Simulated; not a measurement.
# B2Se: a trial structure relaxed, part 2 of 2

Aim: relax a trial structure of B2Se and see where it ends.

DFT PBE, scalar-relativistic, plane waves, PAW. Earlier steps stand in the parts before.

## Step 4: Another rough relaxation

The end of the coarse run is made exact in the group found at a tolerance of 0.06 Å and reduced to its primitive cell.

Contents of input.yaml:

```yaml
crystal:
  lattice:
    - [0.0, 3.1881716478, 3.1881716478]
    - [3.1881716478, 0.0, 3.1881716478]
    - [3.1881716478, 3.1881716478, 0.0]
  atoms:
    - { symbol: B, position: [0.125, 0.125, 0.125] }
    - { symbol: B, position: [0.625, 0.125, 0.125] }
    - { symbol: B, position: [0.125, 0.625, 0.125] }
    - { symbol: B, position: [0.125, 0.125, 0.625] }
    - { symbol: Se, position: [0.5, 0.5, 0.5] }
    - { symbol: Se, position: [0.75, 0.75, 0.75] }
basis:
  ecutwfc: 420
kpoints:
  mp_grid: { grid: [6, 6, 6] }
hamiltonian:
  xc: pbe
scf:
  occupations: { method: gaussian, width: 0.1 }
  lower_state_search: "off"
output:
  forces: true
  stress: true
  eigenvalues: true
relax:
  adjacent_minimum: "off"
  f_tol: 0.04
  max_steps: 70
  cell: { stress_tol: 0.4 }
```

Command:

```bash
> dft run input.yaml --threads 1 --pin off --max-ram 2560MiB --backend cpu --events-out ev --progress --plain --runs-dir out
```

Log, shortened:

```text
[...]
relax step   3: F+E_penalty+E_count = -11549.63980643 eV  Δ(F+E_penalty+E_count) = +3.566e-4 eV  max|allowed force component| = 3.315e-17 eV/Å  Δτ_max = 0.0000 Å  P = -0.099 GPa  Ω = 64.300 Å³  stress off target by 9.85e-2 GPa  SCF on the basis re-selected at this cell (its energy is not [...]
SCF converged after 3 iterations
Free energy (F): -11549.639806 eV
[...]
E sigma→0 (E₀):  -11549.632520 eV
Entropy (-TS):   -0.014574 eV (-2.429 meV/atom)
Fermi energy:    12.986471 eV
[...]
--- Forces (eV/Å), atoms counted from 1 ---
  atom   1  B     -0.00000000    -0.00000000    -0.00000000
  atom   2  B      0.00000000    -0.00000000    -0.00000000
  atom   3  B      0.00000000     0.00000000     0.00000000
  atom   4  B     -0.00000000     0.00000000     0.00000000
  atom   5  Se    -0.00000000    -0.00000000    -0.00000000
[...]
  P = ⅓ Tr σ = -0.0985 GPa (-0.985 kbar)
--- Band table (eV; the first three rows and the last of 16) ---
[...]
--- Relaxed structure (2 steps of the walk, 2 accepted, 1 SCFs on fresh bases) ---
  F+E_penalty+E_count = -11549.63980643 eV   max|allowed force component| = 3.315e-17 eV/Å   (the final SCF, on the basis selected at the relaxed cell)
  cell:  # Å, volume = 64.3002 Å³
    - [-7.643058049343386e-35, 3.179758458923611, 3.179758458923611]
    - [3.179758458923611, 1.4012273090462873e-34, 3.179758458923611]
    - [3.179758458923611, 3.179758458923611, 1.1464587074015077e-34]
  atoms:
    - { symbol: B, position: [0.12499999999999999, 0.12499999999999999, 0.12499999999999999] }
    - { symbol: B, position: [0.625, 0.125, 0.125] }
    - { symbol: B, position: [0.125, 0.625, 0.125] }
    - { symbol: B, position: [0.12499999999999999, 0.12499999999999999, 0.625] }
    - { symbol: Se, position: [0.49999999999999994, 0.49999999999999994, 0.49999999999999994] }
    - { symbol: Se, position: [0.7499999999999999, 0.7499999999999999, 0.7499999999999999] }
```

Wall time 9 s (1 thread of Arm Neoverse N1, shared host); peak memory 0.34 GiB.

## Step 5: Final relaxation

The end of the coarse run is made exact in the group found at a tolerance of 0.06 Å and reduced to its primitive cell.

Contents of input.yaml:

```yaml
crystal:
  lattice:
    - [0.0, 3.1797584589, 3.1797584589]
    - [3.1797584589, 0.0, 3.1797584589]
    - [3.1797584589, 3.1797584589, 0.0]
  atoms:
    - { symbol: B, position: [0.625, 0.625, 0.625] }
    - { symbol: B, position: [0.125, 0.625, 0.625] }
    - { symbol: B, position: [0.625, 0.125, 0.625] }
    - { symbol: B, position: [0.625, 0.625, 0.125] }
    - { symbol: Se, position: [0.0, 0.0, 0.0] }
    - { symbol: Se, position: [0.25, 0.25, 0.25] }
basis:
  ecutwfc: 420
kpoints:
  mp_grid: { grid: [10, 10, 10] }
hamiltonian:
  xc: pbe
scf:
  occupations: { method: gaussian, width: 0.1 }
output:
  forces: true
  stress: true
  eigenvalues: true
relax:
  adjacent_minimum: "off"
  f_tol: 0.01
  max_steps: 80
  cell: { stress_tol: 0.05 }
```

Command:

```bash
> dft run input.yaml --threads 1 --pin off --max-ram 2560MiB --backend cpu --events-out ev --progress --plain --runs-dir out
```

Log, shortened:

```text
Warning: RAYON_NUM_THREADS=1 ignored (pool sized by the plan → 1); use --threads N
[...]
[... 4 set-up lines as earlier in the session ...]
[...]
Crystal: 6 atoms, lattice volume = 64.300 Å³
Basis set: ecut = 420 eV, 1243 PW (Γ), exchange–correlation on 64×64×64 points (8 copies of the dense FFT grid, shifted against one another)
Bands: 28, of which v1, the nominal top of the filled ones, is band 22 counted from 1 (21 counted from 0)
[... 1 set-up line as earlier in the session ...]
Space group: Fd-3m (ITA 227), of the structure as read, at distance tolerance 4.0e-5 Å
k-points: 47 of 1000
[...]
SCF iter   1: F=—  HF=-11549.748317 eV  |F-HF|=—  |Δ(HF+E_count)|=         —  Δρ=7.11e-3  dr2=8.57e-2  ethr=1.77e-3  ⟨swp⟩=5.0  Hψ=5216  notcnv=0
[...]
--- Stress (GPa, compression-positive) ---
       -0.048343      -0.000000       0.000000
        0.000000      -0.048343      -0.000000
        0.000000       0.000000      -0.048343
  P = ⅓ Tr σ = -0.0483 GPa (-0.483 kbar)
--- Band table (eV; the first three rows and the last of 47) ---
[...]
--- Relaxed structure (1 steps of the walk, 1 accepted, 1 SCFs on fresh bases) ---
  F+E_penalty+E_count = -11549.72773311 eV   max|allowed force component| = 3.277e-18 eV/Å   (the final SCF, on the basis selected at the relaxed cell)
  cell:  # Å, volume = 64.3002 Å³
    - [0.0, 3.1797584589, 3.1797584589]
    - [3.1797584589, 0.0, 3.1797584589]
    - [3.1797584589, 3.1797584589, 0.0]
  atoms:
    - { symbol: B, position: [0.6250000000000001, 0.6250000000000001, 0.6250000000000001] }
    - { symbol: B, position: [0.12499999999999989, 0.6250000000000001, 0.625] }
    - { symbol: B, position: [0.6250000000000001, 0.12499999999999989, 0.625] }
    - { symbol: B, position: [0.6250000000000001, 0.6250000000000001, 0.12499999999999989] }
    - { symbol: Se, position: [0.0, 0.0, 0.0] }
    - { symbol: Se, position: [0.25, 0.25, 0.25] }
```

Wall time 17 s (1 thread of Arm Neoverse N1, shared host); peak memory 0.37 GiB.

Step by step:

```csv
step,energy from step 1 (eV/cell),largest force component (eV/Å),pressure (GPa),volume (Å³)
1,0.0000,0.0000,-0.05,64.30
2,0.0000,0.0000,-0.05,64.30
```

Step 1 is the start. Step 2 repeats the geometry before it on a plane-wave basis chosen anew for that cell, so its energy need not be comparable with the rows above.

Lengths and angles in the start's conventional setting:

|  | before | after | change |
| --- | --- | --- | --- |
| a (Å) | 6.360 | 6.360 | 0.0 % |
| b (Å) | 6.360 | 6.360 | 0.0 % |
| c (Å) | 6.360 | 6.360 | 0.0 % |
| volume (Å³/atom) | 10.72 | 10.72 | 0.0 % |
| shortest distance (Å) | 2.248 | 2.248 | 0.0 % |
| space group (0.01 Å) | Fd-3m | Fd-3m | same |

Forces and stress were held to the start's 48 operations: a distortion of lower symmetry was not tested.

## Step 6: What came out

This closing draws on all 2 parts. Changes of volume or cell count from the first structure of part 1.

```
                              quantity                                                                      value
symmetry at the end (tolerance 0.05 Å)                                                space group Fd-3m (No. 227)
                     conventional cell  a = 6.360 Å, b = 6.360 Å, c = 6.360 Å, α = 90.00°, β = 90.00°, γ = 90.00°
                                volume                                                              10.72 Å³/atom
              energy over the elements                                                              +2.02 eV/atom
                       gap on the mesh                                                               none (metal)
```

What this shows: The space group Fd-3m (No. 227) is kept, and the volume per atom shrinks by 30.7 % from the first guess. The formation energy is positive, so the separate elements lie lower. No finished test with a distortion of lower symmetry is shown, so the end may be a saddle point. Spin polarisation is off in the runs that give these values; a magnetic solution could lie lower.
